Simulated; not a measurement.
# BaSn2: response to strain, part 2 of 2

Aim: deform BaSn2 (equal xx and yy strain of +2 %) and compute stress, forces and field gradients with LAPW, PAW and all-electron datasets made for the crystal.

DFT LDA; a database cell (COD). «Crystal datasets» are all-electron PAW datasets made for this crystal. The steps go on from the part before.

## 5. All-electron PAW on datasets made for the crystal

The input, input.yaml:

```yaml
crystal:
  lattice:
    - [4.7450399212, 0.0, 0.0]
    - [-2.3725199606, 4.1093251137, 0.0]
    - [0.0, 0.0, 5.546]
  atoms:
    - { symbol: Ba, position: [0.0, 0.0, 0.5] }
    - { symbol: Sn, position: [0.6666666667, 0.3333333333, 0.89694] }
    - { symbol: Sn, position: [0.3333333333, 0.6666666667, 0.10306] }
kpoints:
  mp_grid: { grid: [8, 8, 6] }
scf:
  occupations: { method: fermi_dirac, width: 0.08 }
hamiltonian:
  xc: lda
  pseudopotentials: { kind: all_electron, datasets: crystal }
output:
  forces: true
  stress: true
  eigenvalues: true
  efg: { contact_densities: true }
```

Started as:

```console
$ dft run input.yaml --threads 1 --pin off --max-ram 4096MiB --backend cpu --events-out ev --progress --plain --runs-dir out
```

The log of the run:

```text
hamiltonian.pseudopotentials.datasets: crystal makes datasets for this crystal and solves the spheres of its atoms anew in each pass: cutoff 240.0 eV, the density's 960.0 eV; for an error of 0.50 meV an atom under PBE, 1.5 meV for the cell; an energy difference from a run of another recipe may be off by several times the error for the cell, under r2SCAN by more, where some 0.1 meV an atom stays at smaller errors; Sn in spheres of 1.376 Å, 14 of its electrons in bands; Ba in spheres of 1.376 Å, 10 of its electrons in bands
band count auto-derived: 24 (N_el = 38.0; filled up to band 19; 23 by the electrons, moments and atoms)
Sn, Ba: output.efg is read without spin–orbit coupling, which moves field gradients at and beside such atoms by some per cent and up to a factor of two; PAW files take it under magnetization.noncollinear and magnetization.spin_orbit
Engine: dft
Pseudopotentials: kind: all_electron
Pseudopotential: Ba, paw, valence charge 10, recommended cutoff 240 eV (normal), Koelling and Harmon's equation, gaussian nucleus
Pseudopotential: Sn, paw, valence charge 14, recommended cutoff 240 eV (normal), Koelling and Harmon's equation, gaussian nucleus
Functional definition: SPW92
  exchange = slater_x
  correlation = pw_c
Crystal: 3 atoms, lattice volume = 108.141 Å³
Basis set: ecut = 240 eV, 909 PW (Γ)
Bands: 24, of which v1, the nominal top of the filled ones, is band 19 counted from 1 (18 counted from 0)
Symmetry: 12 space group operations
Space group: P-3m1 (ITA 164), of the structure as read, at distance tolerance 4.8e-5 Å
k-points: 50 of 384
Non-local potential: Ba, projectors of the file, l = 0: 2, l = 1: 2, l = 2: 2, l = 3: 2
Non-local potential: Sn, projectors of the file, l = 0: 1, l = 1: 1, l = 2: 2
PAW form: soft (Blöchl's): semilocal exchange-correlation on the pseudo side does not see the compensation charge
PAW one-centre angular grid: Ba, 194 points (default); XC on its mesh's 1851 points in the sphere
PAW one-centre angular grid: Sn, 590 points (default); XC on its mesh's 1863 points in the sphere
Initial density: superposition of atomic densities (neutral atoms: chi_scale 0, normalization atom)
Initial wavefunctions: pseudopotential atomic-orbital guess
Functional: x = slater, c = lda
iter 1 solved again at ethr=1.18e-3 eV; its pass at ethr=1.00e-1 eV (dr2=4.48e-1 eV) is discarded
SCF iter   1: F=—  HF=-557094.436881 eV  |F-HF|=—  |Δ(HF+E_count)|=         —  Δρ=1.79e-2  dr2=4.39e-1  ethr=1.18e-3  ⟨swp⟩=6.2  Hψ=7143  notcnv=0
preconditioner: auto → Resta (q_TF=auto, 2.292 Å⁻¹)  ε∞=2.6  [insulator: Δε(μ)=0.348 eV  Ē_g=17.137 eV  σ=0.080 eV  W_gap=0.54  n_scr=22 (ndim 8)  ℏωp=21.4 eV  f_vac=0.000  D(μ)=0.30/eV (n_scr^D=0)  ε∞_Penn≈2.6]
SCF iter   2: F=—  HF=-557094.301405 eV  |F-HF|=—  |Δ(HF+E_count)|=   1.35e-1  Δρ=9.56e-3  dr2=1.16e-1  ethr=1.16e-3  ⟨swp⟩=2.2  Hψ=2410  notcnv=0  defer=3
iter 3 solved again at ethr=8.47e-6 eV; its pass at ethr=3.06e-4 eV (dr2=3.22e-3 eV) is discarded
SCF iter   3: F=—  HF=-557094.267308 eV  |F-HF|=—  |Δ(HF+E_count)|=   3.41e-2  Δρ=1.48e-3  dr2=3.31e-3  ethr=8.47e-6  ⟨swp⟩=3.6  Hψ=5738  notcnv=0  defer=3
SCF iter   4: F=—  HF=-557094.266689 eV  |F-HF|=—  |Δ(HF+E_count)|=   6.19e-4  Δρ=6.43e-4  dr2=4.80e-4  ethr=8.47e-6  ⟨swp⟩=3.1  Hψ=2434  notcnv=0  defer=3
SCF iter   5: F=—  HF=-557094.266792 eV  |F-HF|=—  |Δ(HF+E_count)|=   1.03e-4  Δρ=2.57e-4  dr2=9.30e-5  ethr=1.26e-6  ⟨swp⟩=3.0  Hψ=2997  notcnv=0  defer=1
SCF iter   6: F=—  HF=-557094.266760 eV  |F-HF|=—  |Δ(HF+E_count)|=   3.21e-5  Δρ=3.85e-5  dr2=2.10e-6  ethr=2.45e-7  ⟨swp⟩=3.3  Hψ=2985  notcnv=0  defer=1
SCF iter   7: F=—  HF=-557094.266760 eV  |F-HF|=—  |Δ(HF+E_count)|=   5.32e-7  Δρ=1.26e-5  dr2=2.55e-7  ethr=5.53e-9  ⟨swp⟩=3.5  Hψ=2830  notcnv=0  defer=1
SCF iter   8: F=-557094.266760 eV  HF=-557094.266760 eV  |F-HF|=1.55e-8  |Δ(HF+E_count)|=   1.27e-7  Δρ=3.99e-6  dr2=2.11e-8  ethr=6.72e-10  ⟨swp⟩=3.6  Hψ=3001  notcnv=0  defer=1
SCF 1 converged in 8 iterations: F = -557094.266761 eV  dr2 = 2.11e-8
  Residual-converged pass: ⟨swp⟩=4.3  Hψ=3654  notcnv=0  max |occ|·‖R‖ = 6.3e-6 eV (tolerance 6.5e-6 eV)  dr2=2.13e-8  dr2_onsite=1.82e-8  max |Δocc| = 1.0e-8
SCF converged after 8 iterations
Free energy (F): -557094.266761 eV
Harris-Foulkes:  -557094.266761 eV  (|F-HF|=1.55e-8)
Internal energy: -557094.258754 eV  (E = F + TS)
E sigma→0 (E₀):  -557094.262758 eV
Entropy (-TS):   -0.008007 eV (-2.669 meV/atom)
Past the cutoff: the bands carry plane waves up to 1.75 times it, of which those up to 1.5 times it add -0.000333 eV an atom, each by itself; the spheres take 0.000657 eV an atom off the energy for waves past 1.75 times it
By the cutoff:   a pressure is off by up to 0.008 GPa (1.2 times the spheres' own share and the shells' term, over an atom's volume, and 0.004 GPa: a bound that held against runs at twice the plane waves)
Past the cutoffs: a stress includes 0.0014 GPa for waves and charges beyond them, in addition to the slope of what the spheres take
In the spheres:  the bands' charges fall short by 1.1e-6 e at most (sound up to 1e-3)
Fermi energy:    11.114081 eV
--- Per-component energies (eV) ---
  The terms above E_closure are by the made datasets' own strengths, without shells solved beside the bands.
--- Forces (eV/Å), atoms counted from 1 ---
  atom   1  Ba     0.00000000    -0.00000000     0.00000000
  atom   2  Sn     0.00000000     0.00000000     0.00636249
  atom   3  Sn    -0.00000000     0.00000000    -0.00636249
  max |Σ_I F_I| component: 1.73e-18 eV/Å
--- Stress (GPa, compression-positive) ---
       -2.948102      -0.000000       0.000000
       -0.000000      -2.948102       0.000000
        0.000000       0.000000      -2.611711
  P = ⅓ Tr σ = -2.8360 GPa (-28.360 kbar)
--- PAW observables at the nuclei: V_zz in 10²¹ V/m², potentials from the cell's mean, atoms counted from 1 ---
  atom   1  Ba V_zz =    +3.606732   η = 0.0000   by run symmetry: allowed
            electrostatic potential = -9618.147707 V   contact ρ = 2057084.922132 e/Å³
  atom   2  Sn V_zz =    -6.849678   η = 0.0000   by run symmetry: allowed
            electrostatic potential = -8167.929184 V   contact ρ = 1231350.701727 e/Å³
  atom   3  Sn V_zz =    -6.849678   η = 0.0000   by run symmetry: allowed
            electrostatic potential = -8167.929184 V   contact ρ = 1231350.701727 e/Å³
--- Band table (eV; the first three rows and the last of 50) ---
  k-point 0: bands = ["-17.3192", "-10.3513", "-10.3513", "-10.2543", "-10.2543", "-10.1659", "-10.1428", "-10.0908", "-10.0908", "-10.0558", "-10.0558", "-2.6013", "-2.3691", "-2.3691", "1.4546", "7.0093", "9.7941", "9.8104", "9.8104", "11.3127", "13.0653", "13.0653"]
  k-point 1: bands = ["-17.3189", "-10.3516", "-10.3516", "-10.2544", "-10.2544", "-10.1658", "-10.1426", "-10.0907", "-10.0907", "-10.0556", "-10.0556", "-2.6337", "-2.3681", "-2.3681", "1.5706", "6.6978", "9.9066", "9.9066", "9.9685", "11.5043", "12.5059", "12.5059"]
  k-point 2: bands = ["-17.3183", "-10.3522", "-10.3522", "-10.2547", "-10.2547", "-10.1657", "-10.1421", "-10.0904", "-10.0904", "-10.0550", "-10.0550", "-2.6957", "-2.3663", "-2.3663", "1.8201", "6.1459", "10.1561", "10.1561", "10.2512", "11.8278", "11.8278", "11.9748"]
  k-point 49: bands = ["-17.3036", "-10.3745", "-10.2733", "-10.2495", "-10.2041", "-10.1818", "-10.1654", "-10.1568", "-10.0855", "-10.0768", "-10.0349", "-2.5845", "-2.5693", "-2.5065", "3.3294", "4.0059", "8.2831", "9.2647", "9.3536", "12.4874", "12.9199", "13.4936"]
```

Wall time 14 s (1 thread of Arm Neoverse V2, shared host); peak memory 0.58 GiB.

This run gives: pressure -2.84 GPa; no gap; largest force 0.006 eV/Å; Vzz Ba1 3.61 (η = 0.00), Sn2 -6.85 (η = 0.00) (10²¹ V/m²).

## 6. Side by side

Stress (GPa, compression positive):

| method | xx | yy | zz | yz | xz | xy |
| --- | --- | --- | --- | --- | --- | --- |
| LAPW | -2.95 | -2.95 | -2.61 | 0.00 | 0.00 | 0.00 |
| PAW | -2.95 | -2.95 | -2.61 | 0.00 | 0.00 | 0.00 |
| crystal datasets | -2.95 | -2.95 | -2.61 | 0.00 | 0.00 | 0.00 |

Forces (eV/Å):

| atom | LAPW x | LAPW y | LAPW z | PAW x | PAW y | PAW z | crystal datasets x | crystal datasets y | crystal datasets z |
| --- | --- | --- | --- | --- | --- | --- | --- | --- | --- |
| Ba1 | 0.000 | 0.000 | 0.000 | 0.000 | 0.000 | 0.000 | 0.000 | 0.000 | 0.000 |
| Sn2 | 0.000 | 0.000 | 0.006 | 0.000 | 0.000 | 0.007 | 0.000 | 0.000 | 0.006 |
| Sn3 | 0.000 | 0.000 | -0.006 | 0.000 | 0.000 | -0.007 | 0.000 | 0.000 | -0.006 |

| method | pressure (GPa) | largest force (eV/Å) | Vzz Ba1 (10²¹ V/m²) | Vzz Sn2 (10²¹ V/m²) | SCF cycles, by the record's count |
| --- | --- | --- | --- | --- | --- |
| LAPW | -2.84 | 0.006 | – | – | 8 |
| PAW | -2.84 | 0.007 | 3.55 | -6.89 | 7 |
| crystal datasets | -2.84 | 0.006 | 3.61 | -6.85 | 8 |

## 7. Summary of results

The summary covers parts 1 to 2.

```
                                 quantity                                              value
                                 pressure  LAPW -2.84, PAW -2.84, crystal datasets -2.84 GPa
largest shear or deviatoric stress (LAPW)                                           0.22 GPa
```

The largest part of the stress beyond the pressure is 0.22 GPa in size, in the zz component; the atoms are carried along and not relaxed. No run of the undeformed cell stands beside it, so pressure and stress hold what the given cell had before the change, as far as its symmetry allows. PAW: stress within 0.01 GPa of LAPW. Crystal datasets: stress within 0.01 GPa of LAPW. Spin-orbit coupling is left out, though the cell holds Ba; in elements this heavy it can shift bands and gaps by tenths of an eV.
